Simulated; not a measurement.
**Al2O3: biaxial against axial strain**

The task, for Al2O3: strain the cell in the xy plane and along z independently.

Method: DFT r2SCAN, scalar-relativistic, plane waves, PAW.

## 1. Starting point

It takes space group R3m (No. 160, trigonal). The conventional cell has a = 3.002 Å, b = 3.002 Å, c = 17.300 Å, α = 90.00°, β = 90.00°, γ = 120.00°. Around Al (site symmetry 3m) lie 6 O at 1.96 to 1.98 Å. Al (site symmetry 3m) has 5 O at 1.73 to 1.96 Å in its first shell of neighbours. O (site symmetry 3m) has 3 Al at 1.73 Å in its first shell of neighbours. Around O (site symmetry 3m) lie 4 Al at 1.92 to 1.98 Å. Around O (site symmetry 3m) lie 4 Al at 1.96 Å.

As a file:

```xyz
5
Lattice="1.5008 0.8665 5.7667 -1.5008 0.8665 5.7667 0.0000 -1.7330 5.7667" Properties=species:S:1:pos:R:3 pbc="T T T"
Al    0.0000    0.0000   13.9623
Al    0.0000    0.0000    5.3066
O     0.0000    0.0000   16.8128
O     0.0000    0.0000    7.2293
O     0.0000    0.0000    3.3475
```

It goes back to an entry of the Materials Project, which need not be the stable form.

The cell is taken as given, not relaxed at this level.

## 2. Zero of energy

Reference values: F = -2794.7804 eV; pressure 0.68 GPa; largest force 0.023 eV/Å; gap on the mesh 5.09 eV. It was computed beforehand with the settings of the runs below.

## 3. Setting up biaxial against axial strain

The cell is strained by p along both x and y and by q along z, with fractional coordinates fixed.

## 4. p = -0.080, q = -0.080

The input, input.yaml:

```yaml
crystal:
  lattice:
    - [1.3807757882, 0.797191273, 5.3053766776]
    - [-1.3807757882, 0.797191273, 5.3053766776]
    - [0.0, -1.594382546, 5.3053766776]
  atoms:
    - { symbol: Al, position: [0.80706128, 0.80706128, 0.80706128] }
    - { symbol: Al, position: [0.30673961, 0.30673961, 0.30673961] }
    - { symbol: O, position: [0.97182741, 0.97182741, 0.97182741] }
    - { symbol: O, position: [0.41787587, 0.41787587, 0.41787587] }
    - { symbol: O, position: [0.19349481, 0.19349481, 0.19349481] }
basis:
  ecutwfc: 500
kpoints:
  mp_grid: { grid: [12, 12, 12] }
hamiltonian:
  xc: r2scan
scf:
  occupations: { method: gaussian, width: 0.05 }
output:
  forces: true
  stress: true
  eigenvalues: true
  write_density: true
  write_potential: true
  elf: true
  volumetric_format: npy
```

The run is started by

```bash
$ dft run input.yaml --threads 1 --pin off --max-ram 2560MiB --backend cpu --events-out ev --progress --plain --runs-dir out
```

The log of the run:

```text
Warning: RAYON_NUM_THREADS=1 ignored (pool sized by the plan → 1); use --threads N
basis.fft_grid_basis auto: the FFT boxes are laid along the combinations [[1, -1, 0], [0, 1, 0], [0, -1, 1]] of the cell's own vectors, 2.762, 5.540 and 2.762 Å long. The dense box has 24×45×24 points. Along the cell's own vectors, as sized, it would have 45×45×45, 3.52 times as many. Of the 6 symmetry operations that the crystal satisfies within crystal.symmetry.tolerance (time reversal apart; of a slab, those that keep its plane) the dense box along the cell's own vectors carries 6, and the one as laid loses 4 of those. basis.fft_grid_basis: typed keeps the cell's own vectors: state it where this run's energies or levels are differenced outside the engine with another run's, or held beside a run that keeps those vectors. Those combinations have planes normal to reciprocal vector 3, as the cell's own vectors have. Each planar average written beside output.write_density, output.write_potential has a row for each plane of the box: 24. The volumetric files lie along those combinations, not along the cell's own vectors: a cube or XSF file states them, and fields.json those of NumPy files.
Engine: dft, x86_64-unknown-linux-gnu
Pseudopotentials: kind: paw
Pseudopotential: Al, paw, valence charge 3, recommended cutoff 500 eV (meta_gga), Al.paw
Pseudopotential: O, paw, valence charge 6, recommended cutoff 500 eV (meta_gga), O.paw
Functional definition: r2SCAN
  parameter k0 = 0.174
  parameter k1 = 0.065
  parameter a1 = 4.9479
  exchange = r2scan_x(k0 = k0, k1 = k1, a1 = a1)
  correlation = r2scan_c
Crystal: 5 atoms, lattice volume = 35.039 Å³
Basis set: ecut = 500 eV, 865 PW (Γ), FFT grids on a1−a2, a2, −a2+a3, exchange–correlation on 96×180×96 points (64 copies of the dense FFT grid, shifted against one another)
Bands: 17, of which v1, the nominal top of the filled ones, is band 12 counted from 1 (11 counted from 0)
Symmetry: 6 space group operations
Space group: R3m (ITA 160), of the structure as read, at distance tolerance 3.3e-5 Å
k-points: 189 of 1728 (time reversal used)
Non-local potential: Al, projectors of the file, l = 0: 2, l = 1: 2, l = 2: 1
Non-local potential: O, projectors of the file, l = 0: 2, l = 1: 2, l = 2: 1
PAW form: soft (Blöchl's): semilocal exchange-correlation on the pseudo side does not see the compensation charge
PAW frozen core: Al, regenerated for the run's functional (the file was generated under x = pbe(κ = 0.804, μ = 0.2195149727645171), c = pbe(β = 0.06672455060314922))
PAW frozen core: O, regenerated for the run's functional (the file was generated under x = pbe(κ = 0.804, μ = 0.2195149727645171), c = pbe(β = 0.06672455060314922))
PAW one-centre angular grid: Al, 302 points (default); XC on 160 Gauss nodes
PAW one-centre angular grid: O, 302 points (default); XC on 160 Gauss nodes
Initial density: superposition of atomic densities (neutral atoms: chi_scale 0, normalization atom), corrected by the library's trained network
Initial wavefunctions: pseudopotential atomic-orbital guess
Functional: x = r2scan, c = r2scan; τ floored in thin density (d = 2e-4 eV/Å³)
SCF iter   1: F=—  HF=-2791.949734 eV  |F-HF|=—  |Δ(HF+E_count)|=         —  Δρ=1.06e-2  dr2=3.01e-2  dr2_τ=6.11e-1  ethr=1.77e-3  ⟨swp⟩=6.5  Hψ=20238  notcnv=0
preconditioner: auto → none  [insulator: Δε(μ)=7.460 eV  Ē_g=21.123 eV  σ=0.050 eV  W_gap=1.00  n_scr=4 (ndim 8)  ℏωp=30.7 eV  f_vac=0.000  D(μ)=0.00/eV (n_scr^D=0)  ε∞_Penn≈3.1]
SCF iter   2: F=—  HF=-2792.265336 eV  |F-HF|=—  |Δ(HF+E_count)|=   3.16e-1  Δρ=6.19e-3  dr2=6.14e-3  dr2_τ=9.71e-4  ethr=1.25e-4  ⟨swp⟩=3.1  Hψ=8525  notcnv=0  defer=189
SCF iter   3: F=—  HF=-2792.265394 eV  |F-HF|=—  |Δ(HF+E_count)|=   5.81e-5  Δρ=2.92e-3  dr2=1.47e-3  dr2_τ=2.97e-4  ethr=2.56e-5  ⟨swp⟩=2.1  Hψ=5453  notcnv=0  defer=189
SCF iter   4: F=—  HF=-2792.265076 eV  |F-HF|=—  |Δ(HF+E_count)|=   3.18e-4  Δρ=6.17e-4  dr2=7.40e-5  dr2_τ=2.50e-5  ethr=6.10e-6  ⟨swp⟩=2.0  Hψ=4883  notcnv=0  defer=189
SCF iter   5: F=—  HF=-2792.265068 eV  |F-HF|=—  |Δ(HF+E_count)|=   8.16e-6  Δρ=1.32e-4  dr2=2.65e-6  dr2_τ=4.44e-7  ethr=3.08e-7  ⟨swp⟩=2.5  Hψ=4833  notcnv=0  defer=189
SCF iter   6: F=—  HF=-2792.265069 eV  |F-HF|=—  |Δ(HF+E_count)|=   1.10e-6  Δρ=4.02e-5  dr2=2.77e-7  dr2_τ=5.69e-8  ethr=1.10e-8  ⟨swp⟩=2.0  Hψ=4741  notcnv=0  defer=189
SCF iter   7: F=-2792.265069 eV  HF=-2792.265069 eV  |F-HF|=1.64e-8  |Δ(HF+E_count)|=   1.12e-7  Δρ=1.07e-5  dr2=2.64e-8  dr2_τ=4.59e-9  ethr=4.17e-10  ⟨swp⟩=13.5  Hψ=26268  notcnv=0
SCF 1 converged in 7 iterations: F = -2792.265069 eV  dr2 = 2.64e-8
SCF converged after 7 iterations
Free energy (F): -2792.265069 eV
Harris-Foulkes:  -2792.265069 eV  (|F-HF|=1.64e-8)
Internal energy: -2792.265069 eV  (E = F + TS)
E sigma→0 (E₀):  -2792.265069 eV
Fermi energy:    14.871973 eV
--- Per-component energies (eV) ---
  E_band       = 66.941099
  E_kinetic    = 625.216101
  E_local      = -919.560973  (includes V_loc(G=0)·N_el)
  E_nonlocal   = 166.653963
  E_hartree    = 348.288027
  E_xc         = -307.526504
  E_vxc        = -398.097341  (∫ρ·V_xc dr)
  E_paw        = -1434.523797  (= ΣΔE_a)
  E_vpaw       = -127.381495  (= ΣTr[D̂ρ^β])
  E_aug_tail   = 0.003321  (compensation charges beyond the density's cutoff)
  E_vtau       = 23.530448  (kinetic-family band-sum trace: ∫τ·v_τ [+ j·A + Jᵃ·Aᵃ] dr)
  E_ewald      = -1270.599168
  E_core_change = -0.216039  (= ΣΔE_core)
  E_smearing   = -0.000000  (= −TS)
  E_closure    = 0.000000  (closes the sum)
  Σ components = -2792.265069   (vs F -2792.265069, Δ=0.00e0)
--- Forces (eV/Å), atoms counted from 1 ---
  atom   1  Al    -0.00000000    -0.00000000    -0.12049598
  atom   2  Al     0.00000000     0.00000000    -0.12518146
  atom   3  O     -0.00000000     0.00000000    -0.05323945
  atom   4  O      0.00000000    -0.00000000    -0.66844020
  atom   5  O      0.00000000    -0.00000000     0.96714145
  max |Σ_I F_I| component: 2.16e-4 eV/Å
--- Stress (GPa, compression-positive) ---
      103.490363       0.000000       0.000000
        0.000000     103.490363       0.000000
        0.000000       0.000000      87.754521
  P = ⅓ Tr σ = 98.2451 GPa (982.451 kbar)
--- Band table (eV; the first three rows and the last of 189) ---
  k-point 0: bands = ["-11.8101", "-9.4242", "-8.0869", "4.8985", "5.4766", "6.3521", "6.3521", "8.2904", "8.2904", "9.6919", "9.6919", "11.1211", "18.6228", "21.2509", "22.2708", "26.8468", "26.8468"]
  k-point 1: bands = ["-11.7048", "-9.3722", "-8.0345", "4.6892", "5.3737", "6.3056", "6.3333", "8.2006", "8.2093", "9.3738", "9.6829", "10.9821", "18.9667", "21.5656", "22.4535", "26.6980", "27.1101"]
  k-point 2: bands = ["-11.4001", "-9.2244", "-7.9004", "4.1826", "4.9782", "6.1820", "6.2636", "7.9011", "7.9708", "8.8259", "9.6477", "10.6222", "19.6488", "22.2378", "22.9126", "25.6970", "26.8931"]
  k-point 188: bands = ["-11.2762", "-10.6467", "-7.2236", "3.2087", "6.3203", "6.3203", "8.4137", "8.4137", "8.6157", "9.1748", "9.5953", "9.5953", "19.5860", "21.1593", "21.3109", "26.6620", "26.6620"]
```

Wall time 16 s (1 thread of Intel Xeon 6975P-C (Granite Rapids), shared host); peak memory 0.57 GiB.

Axes a, b and c in the maps are those of this run's conventional cell (a, b, c = 2.762, 2.762, 15.916 Å).

Density in a lattice plane of the grid's cell (edges 2.76 and 15.92 Å, at 0.000 of the third edge), which holds Al and O.

Ten even steps from '0' (0.06 e/Å³) to '9' (7.61 e/Å³):
```
730003
000000
000000
000000
000000
000000
000100
000000
000000
000000
310001
830003
000000
000100
000000
940004
100000
000100
000000
520002
```
Columns run along the first of these edges and rows up along the second, over one cell in 6 and 20 even steps from the bottom left corner. Atoms in the plane (fractional): Al at (1.00, 0.81), Al at (0.00, 0.31), O at (0.00, 0.97), O at (1.00, 0.42), O at (1.00, 0.19).

ELF in the same plane.

Ten even steps from '0' (0.00) to '9' (0.86):
```
796069
102520
027872
001110
037873
001100
028982
002320
015751
016961
994049
696069
521412
008980
951115
287078
972027
017971
003730
995059
```
Columns run along the first of these edges and rows up along the second, over one cell in 6 and 20 even steps from the bottom left corner. Atoms in the plane (fractional): Al at (1.00, 0.81), Al at (0.00, 0.31), O at (0.00, 0.97), O at (1.00, 0.42), O at (1.00, 0.19).

Both are smooth fields of the valence electrons: close to the nuclei they are not physical.

Outside the cores ELF peaks at 0.87 on the O–Al line, 0.7 Å from O; 0.87 in the shell around O, 0.7 Å from O.

## 5. At p = -0.080, q = 0.000

input.yaml, as its differences from that of step 4:

```diff
@@ -2,5 +2,5 @@
   lattice:
-    - [1.3807757882, 0.797191273, 5.3053766776]
-    - [-1.3807757882, 0.797191273, 5.3053766776]
-    - [0.0, -1.594382546, 5.3053766776]
+    - [1.3807757882, 0.797191273, 5.76671378]
+    - [-1.3807757882, 0.797191273, 5.76671378]
+    - [0.0, -1.594382546, 5.76671378]
   atoms:
@@ -23,5 +23 @@
   eigenvalues: true
-  write_density: true
-  write_potential: true
-  elf: true
-  volumetric_format: npy
```

The run is started by

```bash
$ dft run input.yaml --threads 1 --pin off --max-ram 2560MiB --backend cpu --events-out ev --progress --plain --runs-dir out
```

The log of the run (excerpt; [...] marks lines left out):

```text
Warning: RAYON_NUM_THREADS=1 ignored (pool sized by the plan → 1); use --threads N
[...]
[... 4 set-up lines as earlier in the session ...]
[...]
Crystal: 5 atoms, lattice volume = 38.086 Å³
[...]
  atom   5  O      0.00000000    -0.00000000     1.22371348
[...]
--- Stress (GPa, compression-positive) ---
       81.735007       0.000000       0.000000
        0.000000      81.735007       0.000000
        0.000000       0.000000      22.007782
  P = ⅓ Tr σ = 61.8259 GPa (618.259 kbar)
--- Band table (eV; the first three rows and the last of 189) ---
  k-point 0: bands = ["-12.8725", "-10.6003", "-8.9138", "3.8349", "3.9482", "4.5874", "4.5874", "7.8536", "7.8536", "8.9380", "8.9380", "9.5737", "16.6085", "19.9610", "20.3219", "25.3561"]
[...]
```

Wall time 12 s (1 thread of Intel Xeon 6975P-C (Granite Rapids), shared host); peak memory 0.58 GiB.

## 6. p = -0.080, q = 0.080

input.yaml, as its differences from that of step 5:

```diff
@@ -2,5 +2,5 @@
   lattice:
-    - [1.3807757882, 0.797191273, 5.76671378]
-    - [-1.3807757882, 0.797191273, 5.76671378]
-    - [0.0, -1.594382546, 5.76671378]
+    - [1.3807757882, 0.797191273, 6.2280508824]
+    - [-1.3807757882, 0.797191273, 6.2280508824]
+    - [0.0, -1.594382546, 6.2280508824]
   atoms:
```

The run is started by

```bash
$ dft run input.yaml --threads 1 --pin off --max-ram 2560MiB --backend cpu --events-out ev --progress --plain --runs-dir out
```

The log of the run (excerpt; [...] marks lines left out):

```text
Warning: RAYON_NUM_THREADS=1 ignored (pool sized by the plan → 1); use --threads N
[...]
[... 4 set-up lines as earlier in the session ...]
[...]
Crystal: 5 atoms, lattice volume = 41.133 Å³
[...]
  atom   5  O      0.00000000    -0.00000000     0.58175559
[...]
--- Stress (GPa, compression-positive) ---
       68.329246       0.000000       0.000000
        0.000000      68.329246       0.000000
        0.000000       0.000000     -19.999594
  P = ⅓ Tr σ = 38.8863 GPa (388.863 kbar)
--- Band table (eV; the first three rows and the last of 189) ---
  k-point 0: bands = ["-14.3416", "-11.1787", "-9.5252", "2.3045", "2.8206", "2.8206", "3.1873", "7.5658", "7.5658", "8.2273", "8.4334", "8.4334", "14.5164", "18.6098", "19.0146", "22.4474"]
[...]
```

Wall time 12 s (1 thread of Intel Xeon 6975P-C (Granite Rapids), shared host); peak memory 0.58 GiB.

## 7. Point p = 0.000, q = -0.080

input.yaml, as its differences from that of step 6:

```diff
@@ -2,5 +2,5 @@
   lattice:
-    - [1.3807757882, 0.797191273, 6.2280508824]
-    - [-1.3807757882, 0.797191273, 6.2280508824]
-    - [0.0, -1.594382546, 6.2280508824]
+    - [1.500843248, 0.8665122532, 5.3053766776]
+    - [-1.500843248, 0.8665122532, 5.3053766776]
+    - [0.0, -1.7330245065, 5.3053766776]
   atoms:
```

The run is started by

```bash
$ dft run input.yaml --threads 1 --pin off --max-ram 2560MiB --backend cpu --events-out ev --progress --plain --runs-dir out
```

The log of the run (excerpt; [...] marks lines left out):

```text
Warning: RAYON_NUM_THREADS=1 ignored (pool sized by the plan → 1); use --threads N
[...]
[... 4 set-up lines as earlier in the session ...]
[...]
Crystal: 5 atoms, lattice volume = 41.398 Å³
[...]
  atom   5  O      0.00000000     0.00000000    -0.67015307
[...]
--- Stress (GPa, compression-positive) ---
       11.949812      -0.000000       0.000000
        0.000000      11.949812      -0.000000
        0.000000      -0.000000      45.813315
  P = ⅓ Tr σ = 23.2376 GPa (232.376 kbar)
--- Band table (eV; the first three rows and the last of 189) ---
  k-point 0: bands = ["-12.6603", "-10.4219", "-9.7258", "3.1569", "4.1841", "4.8748", "4.8748", "5.9334", "5.9334", "7.1667", "7.1667", "8.6832", "14.1398", "17.4745", "18.1237", "22.2588"]
[...]
```

Wall time 12 s (1 thread of Intel Xeon 6975P-C (Granite Rapids), shared host); peak memory 0.59 GiB.

## 8. p = 0.000, q = 0.080

input.yaml, as its differences from that of step 7:

```diff
@@ -2,5 +2,5 @@
   lattice:
-    - [1.500843248, 0.8665122532, 5.3053766776]
-    - [-1.500843248, 0.8665122532, 5.3053766776]
-    - [0.0, -1.7330245065, 5.3053766776]
+    - [1.500843248, 0.8665122532, 6.2280508824]
+    - [-1.500843248, 0.8665122532, 6.2280508824]
+    - [0.0, -1.7330245065, 6.2280508824]
   atoms:
```

The run is started by

```bash
$ dft run input.yaml --threads 1 --pin off --max-ram 2560MiB --backend cpu --events-out ev --progress --plain --runs-dir out
```

The log of the run (excerpt; [...] marks lines left out):

```text
[...]
SCF converged after 8 iterations
Free energy (F): -2794.470644 eV
[...]
E sigma→0 (E₀):  -2794.470644 eV
Fermi energy:    8.637131 eV
[...]
--- Forces (eV/Å), atoms counted from 1 ---
  atom   1  Al     0.00000000     0.00000000    -0.21170194
  atom   2  Al    -0.00000000    -0.00000000     0.20252890
  atom   3  O     -0.00000000    -0.00000000     0.02286058
[...]
--- Stress (GPa, compression-positive) ---
       -5.239086       0.000000      -0.000000
        0.000000      -5.239086       0.000000
       -0.000000       0.000000     -26.476920
  P = ⅓ Tr σ = -12.3184 GPa (-123.184 kbar)
--- Band table (eV; the first three rows and the last of 189) ---
  k-point 0: bands = ["-14.4673", "-12.2650", "-10.9986", "1.7347", "1.7706", "2.0107", "2.0107", "5.2097", "5.2097", "5.9414", "5.9414", "6.3482", "10.9260", "14.5334", "15.0957", "19.7068"]
[...]
```

It took 14 s on 1 thread of Intel Xeon 6975P-C (Granite Rapids), shared host; peak memory 0.63 GiB.

## 9. Point p = 0.080, q = -0.080

input.yaml, as its differences from that of step 8:

```diff
@@ -2,5 +2,5 @@
   lattice:
-    - [1.500843248, 0.8665122532, 6.2280508824]
-    - [-1.500843248, 0.8665122532, 6.2280508824]
-    - [0.0, -1.7330245065, 6.2280508824]
+    - [1.6209107078, 0.9358332335, 5.3053766776]
+    - [-1.6209107078, 0.9358332335, 5.3053766776]
+    - [0.0, -1.871666467, 5.3053766776]
   atoms:
```

The run is started by

```bash
$ dft run input.yaml --threads 1 --pin off --max-ram 2560MiB --backend cpu --events-out ev --progress --plain --runs-dir out
```

The log of the run (excerpt; [...] marks lines left out):

```text
[...]
SCF converged after 8 iterations
Free energy (F): -2793.805186 eV
[...]
E sigma→0 (E₀):  -2793.805186 eV
Fermi energy:    8.576491 eV
[...]
--- Forces (eV/Å), atoms counted from 1 ---
  atom   1  Al     0.00000000     0.00000000     0.81070952
  atom   2  Al     0.00000000    -0.00000000    -0.55880028
  atom   3  O      0.00000000     0.00000000    -0.24124912
[...]
--- Stress (GPa, compression-positive) ---
      -28.490763       0.000000       0.000000
        0.000000     -28.490763      -0.000000
        0.000000      -0.000000      18.698298
  P = ⅓ Tr σ = -12.7611 GPa (-127.611 kbar)
--- Band table (eV; the first three rows and the last of 189) ---
  k-point 0: bands = ["-13.4068", "-11.2902", "-11.1205", "1.6646", "3.0290", "3.6555", "3.6555", "4.1306", "4.1306", "5.2907", "5.2907", "6.6590", "10.4940", "14.6264", "14.8576", "18.5640"]
[...]
```

Run time: 16 s. Hardware: 1 thread of Intel Xeon 6975P-C (Granite Rapids), shared host; peak memory 0.62 GiB.

## 10. At p = 0.080, q = 0.000

input.yaml, as its differences from that of step 9:

```diff
@@ -2,5 +2,5 @@
   lattice:
-    - [1.6209107078, 0.9358332335, 5.3053766776]
-    - [-1.6209107078, 0.9358332335, 5.3053766776]
-    - [0.0, -1.871666467, 5.3053766776]
+    - [1.6209107078, 0.9358332335, 5.76671378]
+    - [-1.6209107078, 0.9358332335, 5.76671378]
+    - [0.0, -1.871666467, 5.76671378]
   atoms:
```

The run is started by

```bash
$ dft run input.yaml --threads 1 --pin off --max-ram 2560MiB --backend cpu --events-out ev --progress --plain --runs-dir out
```

The log of the run (excerpt; [...] marks lines left out):

```text
Warning: RAYON_NUM_THREADS=1 ignored (pool sized by the plan → 1); use --threads N
[...]
[... 4 set-up lines as earlier in the session ...]
[...]
Crystal: 5 atoms, lattice volume = 52.485 Å³
[...]
  atom   5  O      0.00000000    -0.00000000    -0.42082272
[...]
--- Stress (GPa, compression-positive) ---
      -34.552756       0.000000       0.000000
        0.000000     -34.552756       0.000000
        0.000000       0.000000     -12.137604
  P = ⅓ Tr σ = -27.0810 GPa (-270.810 kbar)
--- Band table (eV; the first three rows and the last of 189) ---
  k-point 0: bands = ["-13.8685", "-12.3792", "-11.7900", "1.0474", "2.0748", "2.5920", "2.5920", "3.7252", "3.7252", "4.5426", "4.5426", "5.6922", "9.1726", "13.0046", "13.2198", "17.5745"]
[...]
```

Run time: 17 s. Hardware: 1 thread of Intel Xeon 6975P-C (Granite Rapids), shared host; peak memory 0.6 GiB.

## 11. p = 0.080, q = 0.080

input.yaml, as its differences from that of step 10:

```diff
@@ -2,5 +2,5 @@
   lattice:
-    - [1.6209107078, 0.9358332335, 5.76671378]
-    - [-1.6209107078, 0.9358332335, 5.76671378]
-    - [0.0, -1.871666467, 5.76671378]
+    - [1.6209107078, 0.9358332335, 6.2280508824]
+    - [-1.6209107078, 0.9358332335, 6.2280508824]
+    - [0.0, -1.871666467, 6.2280508824]
   atoms:
```

The run is started by

```bash
$ dft run input.yaml --threads 1 --pin off --max-ram 2560MiB --backend cpu --events-out ev --progress --plain --runs-dir out
```

The log of the run (excerpt; [...] marks lines left out):

```text
[...]
SCF converged after 8 iterations
Free energy (F): -2793.282299 eV
[...]
E sigma→0 (E₀):  -2793.282299 eV
Fermi energy:    6.334419 eV
[...]
--- Forces (eV/Å), atoms counted from 1 ---
  atom   1  Al     0.00000000     0.00000000     0.03182724
  atom   2  Al     0.00000000     0.00000000     0.06764546
  atom   3  O      0.00000000     0.00000000     0.03241462
[...]
--- Stress (GPa, compression-positive) ---
      -36.653406       0.000000      -0.000000
        0.000000     -36.653406      -0.000000
        0.000000      -0.000000     -29.773227
  P = ⅓ Tr σ = -34.3600 GPa (-343.600 kbar)
--- Band table (eV; the first three rows and the last of 189) ---
  k-point 0: bands = ["-14.5981", "-13.1526", "-12.2738", "0.5507", "1.1714", "1.4089", "1.4089", "3.4308", "3.4308", "4.0497", "4.0497", "4.7780", "7.8908", "11.4221", "12.1600", "16.5427"]
[...]
```

It took 17 s on 1 thread of Intel Xeon 6975P-C (Granite Rapids), shared host; peak memory 0.61 GiB.

(Continued in part 2 of 2.)
